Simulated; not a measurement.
**GeN+ (singlet): one geometry, many settings at distance Ge1–N2 = 1.548 Å**

What do other methods and options give for GeN+ (singlet) at this geometry, and how long do they take?

Method: the settings change from run to run; program: unnamed code, Gaussian basis.

30 further runs of the same task are left out: 6 for a known fault of the program, 22 that didn't finish, 2 set aside as unsound or not needed. Runs told in other sessions of the task aren't counted.

### Step 1. What is computed

The geometry derives from a PBE0/def2-TZVP stationary point (not a proven minimum). One bond is set to the value named and the two fragments are kept rigid. No spin-orbit coupling is included. The filled d shell of Ge may be among the frozen orbitals whatever the setting's name suggests.

2 atoms, charge 1, spin multiplicity 1.

Atoms are counted from 1 here; the program's logs count them from 0.

Bond lengths: Ge1–N2 1.548 Å.

### Step 2. NEVPT4(SD)(2,8)/cc-pVDZ

in.yaml

```yaml
crystal:
  periodic: [false, false, false]
  atoms:
    - {symbol: Ge, position_ang: [0.000000, 0.000000, 0.000000]}
    - {symbol: N, position_ang: [0.000000, 0.000000, 1.548000]}
basis:
  gaussian: {orbitals: cc-pVDZ}
total_charge: 1
correlation: {method: fic_nevpt4_sd, electrons: outside_noble_gas, active_space: {window: {electrons: 2, orbitals: 8}, states: [{multiplicity: 1, weights: [1, 1, 1]}], root: 2}}
accuracy: high
```

Command:

```bash
$ dft run in.yaml --threads 1 --pin off --events-out ev --progress --plain --max-ram 2393MiB
```

What it wrote:

```text
Functional definition: HF
  name "HF"
  cite "Fock, Z. Phys. 61, 126 (1930) doi:10.1007/BF01340294"
  parent pbe
  exchange = exact_x
  correlation = 0
791 factors; integrals over basis functions are off by at most 4.5e-9 eV
mean field evaluation 1: about -57921.3837 eV, gradient 7.9e1 eV
mean field evaluation 2: about -57921.5671 eV, gradient 7.8e1 eV
mean field evaluation 4: about -57938.7117 eV, gradient 9.0e0 eV
mean field evaluation 8: about -57939.6154 eV, gradient 7.4e-1 eV
mean field evaluation 16: about -57939.6601 eV, gradient 2.4e-5 eV
mean field evaluation 32: about -57939.8555 eV, gradient 1.6e-8 eV
mean field evaluation 64: about -57939.7188 eV, gradient 8.9e-9 eV
mean field evaluation 96: about -57939.7188 eV, gradient 1.9e-3 eV
mean field evaluation 128: about -57939.7188 eV, gradient 3.5e-3 eV
mean field evaluation 160: about -57939.6166 eV, gradient 1.0e0 eV
mean field evaluation 192: about -57939.6601 eV, gradient 3.9e-7 eV
mean field -57939.85554583 eV, -2129.2504182646 hartree, gradient 2.0e-8 eV, S^2 0.000000; 11 other end points of the search recorded, 0 dependent functions left out; unrestricted orbitals would lower it
reference -57939.71877116 eV, -2129.2453918882 hartree; 19, 19 occupied and 22, 22 virtual orbitals, 791 factors
state -57940.88531349 eV, -2129.2882615280 hartree
state -57940.86539225 eV, -2129.2875294360 hartree
state -57939.78307109 eV, -2129.2477548670 hartree
state -57940.88531349 eV, -2129.2882615280 hartree; corrected -57945.43251862 eV, -2129.4553682345 hartree
state -57940.86539225 eV, -2129.2875294360 hartree; corrected -57945.41132036 eV, -2129.4545892129 hartree
state -57939.78307109 eV, -2129.2477548670 hartree; corrected -57944.45727312 eV, -2129.4195286234 hartree
Total energy: -57944.45727312 eV, -2129.4195286234 hartree
```

It took 14 s on 1 thread of Intel Xeon 6975P-C, shared host; peak memory 0.28 GiB.

From the report: 64 determinants; active occupations (of the averaged states) 0.99, 0.99, 0.01, 0.01, 0.00, 0.00, 0.00, 0.00.

### Step 3. BCCD(T)/6-31G

in.yaml

```yaml
crystal:
  periodic: [false, false, false]
  atoms:
    - {symbol: Ge, position_ang: [0.000000, 0.000000, 0.000000]}
    - {symbol: N, position_ang: [0.000000, 0.000000, 1.548000]}
basis:
  gaussian: {orbitals: 6-31G, point_charges: [{charge: -1.00, position_ang: [4.693, -0.468, 0.988]}]}
total_charge: 1
magnetization: {spin_polarized: true, initial_magnetization: 0}
hamiltonian: {xc: {name: PBE0}}
correlation: {method: bccd_t, electrons: outside_noble_gas}
accuracy: high
output: {forces: true}
```

Same command.

What it wrote:

```text
Functional definition: PBE0
  name "PBE0"
  cite "Adamo & Barone, J. Chem. Phys. 110, 6158 (1999) doi:10.1063/1.478522"
  cite "Perdew, Burke & Ernzerhof, Phys. Rev. Lett. 77, 3865 (1996) doi:10.1103/PhysRevLett.77.3865"
  parent pbe
  parameter a = 0.25
  parameter kappa = 0.804
  parameter beta = 0.06672455060314922
  exchange = (1 - a)*pbe_x(kappa = kappa, mu = beta*pi^2/3) + a*exact_x
  correlation = pbe_c(beta = beta)
644 factors; integrals over basis functions are off by at most 4.6e-9 eV
mean field evaluation 1: about -57935.1276 eV, gradient 8.5e1 eV
mean field evaluation 2: about -57935.1894 eV, gradient 8.5e1 eV
mean field evaluation 4: about -57959.1733 eV, gradient 5.4e1 eV
mean field evaluation 8: about -57976.9568 eV, gradient 4.6e0 eV
mean field evaluation 16: about -57977.1024 eV, gradient 3.5e-3 eV
mean field evaluation 32: about -57977.2553 eV, gradient 1.0e0 eV
mean field evaluation 64: about -57977.8010 eV, gradient 2.0e-1 eV
mean field evaluation 96: about -57977.8012 eV, gradient 3.6e-2 eV
mean field evaluation 128: about -57955.2628 eV, gradient 1.0e1 eV
mean field evaluation 160: about -57952.6941 eV, gradient 1.2e1 eV
mean field -57977.80195482 eV, -2130.6449230738 hartree, gradient 3.3e-8 eV, S^2 0.940084; 11 other end points of the search recorded, 0 dependent functions left out
15 core orbitals not correlated: weight in the atoms' cores, before any rotation towards them, 0.982 or more for the frozen orbitals, at most 0.015 for the correlated occupied ones
reference -57934.84805961 eV, -2129.0663965401 hartree; 4, 4 occupied and 19, 19 virtual orbitals, 644 factors
second order -4.00354966 eV of doubles, -0.29615734 eV of singles
cycle   1  -3.83250050 eV  change    4.7e-1 eV  update   1.3e-1
cycle   2  -4.15612527 eV  change   -3.2e-1 eV  update   4.9e-2
cycle   3  -4.29820379 eV  change   -1.4e-1 eV  update   3.8e-2
cycle   4  -4.34297828 eV  change   -4.5e-2 eV  update   2.6e-2
cycle   5  -4.38575063 eV  change   -4.3e-2 eV  update   1.9e-2
cycle   6  -4.38218055 eV  change    3.6e-3 eV  update   1.0e-2
cycle   7  -4.39010063 eV  change   -7.9e-3 eV  update   7.4e-3
cycle   8  -4.39196751 eV  change   -1.9e-3 eV  update   5.8e-3
cycle   9  -4.39023118 eV  change    1.7e-3 eV  update   5.0e-3
cycle  10  -4.38872017 eV  change    1.5e-3 eV  update   4.3e-3
cycle  11  -4.38315675 eV  change    5.6e-3 eV  update   3.3e-3
cycle  12  -4.37370190 eV  change    9.5e-3 eV  update   2.2e-3
cycle  13  -4.37166381 eV  change    2.0e-3 eV  update   1.2e-3
cycle  14  -4.36922628 eV  change    2.4e-3 eV  update   9.2e-4
cycle  15  -4.36716496 eV  change    2.1e-3 eV  update   7.3e-4
cycle  16  -4.36688157 eV  change    2.8e-4 eV  update   6.0e-4
cycle  17  -4.36516864 eV  change    1.7e-3 eV  update   5.3e-4
cycle  18  -4.36324715 eV  change    1.9e-3 eV  update   4.5e-4
cycle  19  -4.36267091 eV  change    5.8e-4 eV  update   3.4e-4
cycle  20  -4.36201951 eV  change    6.5e-4 eV  update   2.4e-4
cycle  21  -4.36176019 eV  change    2.6e-4 eV  update   1.5e-4
cycle  22  -4.36174063 eV  change    2.0e-5 eV  update   1.1e-4
cycle  23  -4.36165704 eV  change    8.4e-5 eV  update   9.1e-5
cycle  24  -4.36144871 eV  change    2.1e-4 eV  update   7.1e-5
cycle  25  -4.36125469 eV  change    1.9e-4 eV  update   4.8e-5
cycle  26  -4.36115161 eV  change    1.0e-4 eV  update   2.8e-5
cycle  27  -4.36111408 eV  change    3.8e-5 eV  update   1.7e-5
cycle  28  -4.36112381 eV  change   -9.7e-6 eV  update   1.1e-5
cycle  29  -4.36113647 eV  change   -1.3e-5 eV  update   8.1e-6
cycle  30  -4.36114470 eV  change   -8.2e-6 eV  update   4.7e-6
cycle  31  -4.36114927 eV  change   -4.6e-6 eV  update   3.5e-6
cycle  32  -4.36114828 eV  change    9.9e-7 eV  update   2.8e-6
cycle  33  -4.36114799 eV  change    2.9e-7 eV  update   2.0e-6
cycle  34  -4.36114454 eV  change    3.4e-6 eV  update   1.6e-6
cycle  35  -4.36114486 eV  change   -3.1e-7 eV  update   1.2e-6
cycle  36  -4.36114408 eV  change    7.8e-7 eV  update   1.0e-6
cycle  37  -4.36114554 eV  change   -1.5e-6 eV  update   7.4e-7
cycle  38  -4.36114700 eV  change   -1.5e-6 eV  update   4.8e-7
cycle  39  -4.36114843 eV  change   -1.4e-6 eV  update   3.7e-7
cycle  40  -4.36114898 eV  change   -5.5e-7 eV  update   2.7e-7
cycle  41  -4.36114938 eV  change   -4.0e-7 eV  update   2.6e-7
cycle  42  -4.36114919 eV  change    1.9e-7 eV  update   3.3e-7
cycle  43  -4.36114926 eV  change   -6.9e-8 eV  update   2.5e-7
cycle  44  -4.36114909 eV  change    1.7e-7 eV  update   2.1e-7
cycle  45  -4.36114956 eV  change   -4.7e-7 eV  update   1.7e-7
cycle  46  -4.36115009 eV  change   -5.3e-7 eV  update   1.2e-7
cycle  47  -4.36115047 eV  change   -3.9e-7 eV  update   6.2e-8
cycle  48  -4.36115057 eV  change   -9.9e-8 eV  update   3.3e-8
cycle  49  -4.36115063 eV  change   -6.4e-8 eV  update   1.9e-8
cycle  50  -4.36115064 eV  change   -6.7e-9 eV  update   1.3e-8
cycle  51  -4.36115065 eV  change   -8.6e-9 eV  update   6.1e-9
cycle  52  -4.36115064 eV  change    5.8e-9 eV  update   3.0e-9
cycle  53  -4.36115064 eV  change    1.2e-9 eV  update   1.9e-9
cycle  54  -4.36115064 eV  change    1.5e-9 eV  update   1.2e-9
cycle  55  -4.36115064 eV  change   -1.1e-9 eV  update  6.5e-10
cycle  56  -4.36115064 eV  change   4.4e-11 eV  update  4.2e-10
cycle  57  -4.36115064 eV  change  -2.3e-10 eV  update  3.4e-10
perturbative correction -0.36897025 eV, -0.0135594067 hartree
WARN: the results are in doubt because among natural orbitals full CI differs from the method by -0.092 eV
the calculation of the forces begins
Total energy: -57939.57818050 eV, -2129.2402252768 hartree
Atom 0 at     0.000000     0.000000     0.000000 Å, force     0.681230    -0.067934   -10.236547 eV/Å
Atom 1 at     0.000000     0.000000     1.548000 Å, force    -0.053507     0.005336    10.386349 eV/Å
Dipole moment:     0.104864    -0.010457    -0.378971 e Å
In doubt: among natural orbitals full CI differs from the method by -0.092 eV
```

Run time: 10 s. Hardware: 1 thread of Intel Xeon 6975P-C, shared host.

From the report: ⟨S²⟩ of the determinant 0.940 (pure singlet: 0.00); correlation -4.7301 eV; largest double amplitude 0.15. The determinant of BCCD(T) (⟨S²⟩ 0.94) is far from a pure spin state, so its energy mixes those of several spin states; that is harmless only where they are near-degenerate. The program marks this result as in doubt; its last lines say why.

### Step 4. CCSDT(Q)/B on UHF/6-31G

in.yaml

```yaml
crystal:
  periodic: [false, false, false]
  atoms:
    - {symbol: Ge, position_ang: [0.000000, 0.000000, 0.000000]}
    - {symbol: N, position_ang: [0.000000, 0.000000, 1.548000]}
basis:
  gaussian: {orbitals: 6-31G}
total_charge: 1
magnetization: {spin_polarized: true, initial_magnetization: 0}
correlation: {method: ccsdt_q_b, electrons: outside_noble_gas}
```

Same command.

What it wrote:

```text
Functional definition: HF
  name "HF"
  cite "Fock, Z. Phys. 61, 126 (1930) doi:10.1007/BF01340294"
  parent pbe
  exchange = exact_x
  correlation = 0
646 factors; integrals over basis functions are off by at most 6.7e-8 eV
mean field evaluation 1: about -57910.9441 eV, gradient 5.8e1 eV
mean field evaluation 2: about -57911.0456 eV, gradient 5.7e1 eV
mean field evaluation 4: about -57929.7126 eV, gradient 7.3e0 eV
mean field evaluation 8: about -57930.7004 eV, gradient 3.9e-1 eV
mean field evaluation 16: about -57930.7355 eV, gradient 3.8e-6 eV
mean field evaluation 32: about -57932.5056 eV, gradient 2.8e-6 eV
mean field evaluation 64: about -57930.6305 eV, gradient 1.4e0 eV
mean field evaluation 96: about -57931.7812 eV, gradient 1.5e-4 eV
mean field evaluation 128: about -57932.3390 eV, gradient 6.4e-3 eV
mean field evaluation 160: about -57932.2611 eV, gradient 2.4e0 eV
mean field evaluation 192: about -57931.8480 eV, gradient 5.8e-1 eV
mean field evaluation 224: about -57930.5282 eV, gradient 1.6e0 eV
mean field evaluation 256: about -57926.0171 eV, gradient 1.3e1 eV
mean field evaluation 288: about -57932.4864 eV, gradient 6.1e-1 eV
mean field evaluation 320: about -57932.3388 eV, gradient 7.2e-2 eV
mean field evaluation 352: about -57930.6559 eV, gradient 7.9e0 eV
mean field evaluation 384: about -57932.3338 eV, gradient 4.4e-1 eV
mean field evaluation 416: about -57925.7164 eV, gradient 1.3e1 eV
mean field evaluation 448: about -57932.3116 eV, gradient 1.9e-1 eV
mean field evaluation 480: about -57932.2071 eV, gradient 6.9e-1 eV
mean field evaluation 512: about -57932.2375 eV, gradient 4.6e-1 eV
mean field evaluation 544: about -57932.5056 eV, gradient 4.5e-2 eV
mean field evaluation 576: about -57930.4573 eV, gradient 2.8e0 eV
mean field evaluation 608: about -57931.8310 eV, gradient 2.2e0 eV
mean field evaluation 640: about -57930.7353 eV, gradient 5.4e-2 eV
mean field evaluation 672: about -57930.5681 eV, gradient 6.7e-1 eV
mean field evaluation 704: about -57930.5322 eV, gradient 3.7e0 eV
mean field evaluation 736: about -57930.7285 eV, gradient 9.5e-1 eV
mean field evaluation 768: about -57923.7251 eV, gradient 7.5e0 eV
mean field evaluation 800: about -57930.2734 eV, gradient 5.9e-2 eV
mean field evaluation 832: about -57927.9208 eV, gradient 3.0e-2 eV
mean field evaluation 864: about -57932.2087 eV, gradient 1.6e0 eV
mean field evaluation 896: about -57932.3389 eV, gradient 4.8e-2 eV
mean field evaluation 928: about -57925.7677 eV, gradient 4.6e-1 eV
mean field evaluation 960: about -57923.7078 eV, gradient 5.0e-1 eV
mean field evaluation 992: about -57923.7025 eV, gradient 7.0e-4 eV
mean field evaluation 1024: about -57923.6287 eV, gradient 6.3e0 eV
mean field evaluation 1056: about -57925.0824 eV, gradient 2.7e-2 eV
mean field evaluation 1088: about -57931.7812 eV, gradient 8.6e-3 eV
mean field evaluation 1120: about -57927.9209 eV, gradient 3.1e-3 eV
mean field evaluation 1152: about -57926.5468 eV, gradient 1.1e0 eV
mean field evaluation 1184: about -57925.7971 eV, gradient 9.1e-4 eV
mean field evaluation 1216: about -57931.7735 eV, gradient 3.3e-1 eV
mean field evaluation 1248: about -57932.3390 eV, gradient 4.6e-4 eV
mean field evaluation 1280: about -57924.7340 eV, gradient 3.3e-2 eV
mean field evaluation 1312: about -57931.7812 eV, gradient 8.9e-4 eV
mean field evaluation 1344: about -57932.2663 eV, gradient 8.0e-1 eV
mean field evaluation 1376: about -57930.7355 eV, gradient 3.4e-3 eV
mean field evaluation 1408: about -57930.2713 eV, gradient 3.2e-1 eV
mean field evaluation 1440: about -57927.8517 eV, gradient 1.8e0 eV
mean field evaluation 1472: about -57923.1982 eV, gradient 1.5e1 eV
mean field evaluation 1504: about -57925.2113 eV, gradient 2.1e1 eV
mean field evaluation 1536: about -57932.3092 eV, gradient 8.5e-1 eV
mean field evaluation 1568: about -57925.7433 eV, gradient 1.6e1 eV
mean field evaluation 1600: about -57929.9684 eV, gradient 2.6e0 eV
mean field evaluation 1632: about -57929.7309 eV, gradient 3.0e0 eV
mean field evaluation 1664: about -57930.2734 eV, gradient 1.1e-2 eV
mean field evaluation 1696: about -57930.7355 eV, gradient 6.7e-3 eV
mean field evaluation 1728: about -57931.7812 eV, gradient 3.5e-4 eV
mean field evaluation 1760: about -57926.9549 eV, gradient 1.2e1 eV
mean field evaluation 1792: about -57931.6547 eV, gradient 2.4e-4 eV
mean field -57932.50564515 eV, -2128.9803143964 hartree, gradient 2.8e-6 eV, S^2 1.146362; 27 other end points of the search recorded, 0 dependent functions left out
determinant -57932.50564515 eV, -2128.9803143964 hartree, with singles and doubles -57936.36480909 eV, -2129.1221360554 hartree
determinant -57932.33899438 eV, -2128.9741900937 hartree, with singles and doubles -57936.11743873 eV, -2129.1130453626 hartree
determinant -57932.01093935 eV, -2128.9621342936 hartree, with singles and doubles -57935.90495493 eV, -2129.1052367270 hartree
determinant -57931.78120473 eV, -2128.9536917023 hartree, with singles and doubles -57934.97194256 eV, -2129.0709491548 hartree
determinant -57931.65473298 eV, -2128.9490439513 hartree, with singles and doubles -57936.05460302 eV, -2129.1107361928 hartree
determinant -57927.92086436 eV, -2128.8118268102 hartree, with singles and doubles -57930.67782105 eV, -2128.9131431000 hartree
determinant -57932.50564515 eV, -2128.9803143964 hartree, with singles and doubles -57936.46215480 eV, -2129.1257134442 hartree
determinant -57932.33899438 eV, -2128.9741900937 hartree, with singles and doubles -57936.21642796 eV, -2129.1166831496 hartree
determinant -57932.01093935 eV, -2128.9621342936 hartree, with singles and doubles -57936.15737107 eV, -2129.1145128488 hartree
determinant -57931.65473298 eV, -2128.9490439513 hartree, with singles and doubles -57936.25492575 eV, -2129.1180979171 hartree
determinant -57930.73548315 eV, -2128.9152621428 hartree, with singles and doubles -57936.32127286 eV, -2129.1205361285 hartree
determinant -57930.29283963 eV, -2128.8989952935 hartree, with singles and doubles -57933.73090789 eV, -2129.0253419718 hartree
determinant -57930.27344406 eV, -2128.8982825196 hartree, with singles and doubles -57933.82456008 eV, -2129.0287836262 hartree
15 core orbitals not correlated: weight in the atoms' cores, before any rotation towards them, 0.982 or more for the frozen orbitals, at most 0.015 for the correlated occupied ones
reference -57932.50564515 eV, -2128.9803143964 hartree; 4, 4 occupied and 19, 19 virtual orbitals, 646 factors
second order -2.75208887 eV of doubles, -0.00000000 eV of singles
cycle   1  -3.02491281 eV  change   -2.7e-1 eV  update   1.2e-1
cycle   2  -3.37760802 eV  change   -3.5e-1 eV  update   6.9e-2
cycle   3  -3.78471598 eV  change   -4.1e-1 eV  update   6.1e-2
cycle   4  -3.92703807 eV  change   -1.4e-1 eV  update   4.0e-2
cycle   5  -4.06355807 eV  change   -1.4e-1 eV  update   3.2e-2
cycle   6  -4.20974684 eV  change   -1.5e-1 eV  update   2.1e-2
cycle   7  -4.22715519 eV  change   -1.7e-2 eV  update   1.1e-2
cycle   8  -4.24042016 eV  change   -1.3e-2 eV  update   6.9e-3
cycle   9  -4.25288317 eV  change   -1.2e-2 eV  update   4.1e-3
cycle  10  -4.25426805 eV  change   -1.4e-3 eV  update   3.1e-3
cycle  11  -4.25338687 eV  change    8.8e-4 eV  update   2.7e-3
cycle  12  -4.25476674 eV  change   -1.4e-3 eV  update   2.4e-3
cycle  13  -4.25329140 eV  change    1.5e-3 eV  update   2.3e-3
cycle  14  -4.25270896 eV  change    5.8e-4 eV  update   2.2e-3
cycle  15  -4.25181093 eV  change    9.0e-4 eV  update   2.2e-3
cycle  16  -4.25146734 eV  change    3.4e-4 eV  update   2.2e-3
cycle  17  -4.25102853 eV  change    4.4e-4 eV  update   2.1e-3
cycle  18  -4.25093825 eV  change    9.0e-5 eV  update   2.0e-3
cycle  19  -4.24742411 eV  change    3.5e-3 eV  update   1.9e-3
cycle  20  -4.24614733 eV  change    1.3e-3 eV  update   1.8e-3
cycle  21  -4.23110319 eV  change    1.5e-2 eV  update   1.4e-3
cycle  22  -4.23089962 eV  change    2.0e-4 eV  update   4.0e-3
cycle  23  -4.22976820 eV  change    1.1e-3 eV  update   3.7e-3
cycle  24  -4.23189098 eV  change   -2.1e-3 eV  update   3.3e-3
cycle  25  -4.23062464 eV  change    1.3e-3 eV  update   2.3e-3
cycle  26  -4.23197930 eV  change   -1.4e-3 eV  update   1.7e-3
cycle  27  -4.22835196 eV  change    3.6e-3 eV  update   5.1e-4
cycle  28  -4.22805316 eV  change    3.0e-4 eV  update   7.0e-4
cycle  29  -4.22672326 eV  change    1.3e-3 eV  update   3.3e-4
cycle  30  -4.22640032 eV  change    3.2e-4 eV  update   4.3e-4
cycle  31  -4.22522961 eV  change    1.2e-3 eV  update   2.7e-4
cycle  32  -4.22526701 eV  change   -3.7e-5 eV  update   4.2e-4
cycle  33  -4.22568884 eV  change   -4.2e-4 eV  update   1.6e-4
cycle  34  -4.22544297 eV  change    2.5e-4 eV  update   2.6e-4
cycle  35  -4.22512969 eV  change    3.1e-4 eV  update   5.4e-5
cycle  36  -4.22526780 eV  change   -1.4e-4 eV  update   6.8e-5
cycle  37  -4.22535013 eV  change   -8.2e-5 eV  update   3.2e-5
cycle  38  -4.22552883 eV  change   -1.8e-4 eV  update   2.3e-5
cycle  39  -4.22572869 eV  change   -2.0e-4 eV  update   2.1e-5
cycle  40  -4.22579077 eV  change   -6.2e-5 eV  update   1.2e-5
cycle  41  -4.22581574 eV  change   -2.5e-5 eV  update   8.5e-6
cycle  42  -4.22584221 eV  change   -2.6e-5 eV  update   6.1e-6
cycle  43  -4.22584873 eV  change   -6.5e-6 eV  update   4.0e-6
cycle  44  -4.22585199 eV  change   -3.3e-6 eV  update   2.4e-6
cycle  45  -4.22585273 eV  change   -7.4e-7 eV  update   1.6e-6
cycle  46  -4.22585043 eV  change    2.3e-6 eV  update   1.2e-6
cycle  47  -4.22585134 eV  change   -9.1e-7 eV  update   8.8e-7
cycle  48  -4.22585324 eV  change   -1.9e-6 eV  update   6.2e-7
cycle  49  -4.22585423 eV  change   -9.9e-7 eV  update   4.4e-7
cycle  50  -4.22585498 eV  change   -7.5e-7 eV  update   3.3e-7
cycle  51  -4.22585499 eV  change   -4.0e-9 eV  update   2.7e-7
cycle  52  -4.22585504 eV  change   -4.7e-8 eV  update   2.3e-7
cycle  53  -4.22585545 eV  change   -4.1e-7 eV  update   2.1e-7
cycle  54  -4.22585560 eV  change   -1.5e-7 eV  update   1.8e-7
cycle  55  -4.22585552 eV  change    7.5e-8 eV  update   1.5e-7
cycle  56  -4.22585561 eV  change   -8.5e-8 eV  update   1.4e-7
cycle   1  -4.22585565 eV  update   1.5e-7
cycle   2  -4.22585563 eV  change    1.4e-8 eV  update   9.2e-8
cycle   3  -4.22585564 eV  change   -1.2e-8 eV  update   8.0e-8
cycle   4  -4.22585565 eV  change   -9.1e-9 eV  update   7.6e-8
cycle   5  -4.22585566 eV  change   -8.2e-9 eV  update   7.5e-8
cycle   6  -4.22585567 eV  change   -5.3e-9 eV  update   7.5e-8
cycle   7  -4.22585566 eV  change    1.0e-8 eV  update   7.4e-8
cycle   8  -4.22585566 eV  change   -3.5e-9 eV  update   7.3e-8
cycle   9  -4.22585565 eV  change    9.3e-9 eV  update   7.0e-8
cycle  10  -4.22585569 eV  change   -3.9e-8 eV  update   6.7e-8
cycle  11  -4.22585576 eV  change   -6.9e-8 eV  update   6.3e-8
cycle  12  -4.22585589 eV  change   -1.3e-7 eV  update   5.7e-8
perturbative correction -0.09216764 eV, -0.0033870982 hartree
Total energy: -57936.82366867 eV, -2129.1389988343 hartree
```

Wall time 16 s (1 thread of Intel Xeon 6975P-C, shared host).

From the report: ⟨S²⟩ of the determinant 1.146 (pure singlet: 0.00); correlation -4.3180 eV; T1 0.246; largest double amplitude 0.24. The determinant of CCSDT(Q)/B (⟨S²⟩ 1.15) is far from a pure spin state, so its energy mixes those of several spin states; high orders of coupled cluster remove much of that, low ones don't.

[end of part 1 of 2]
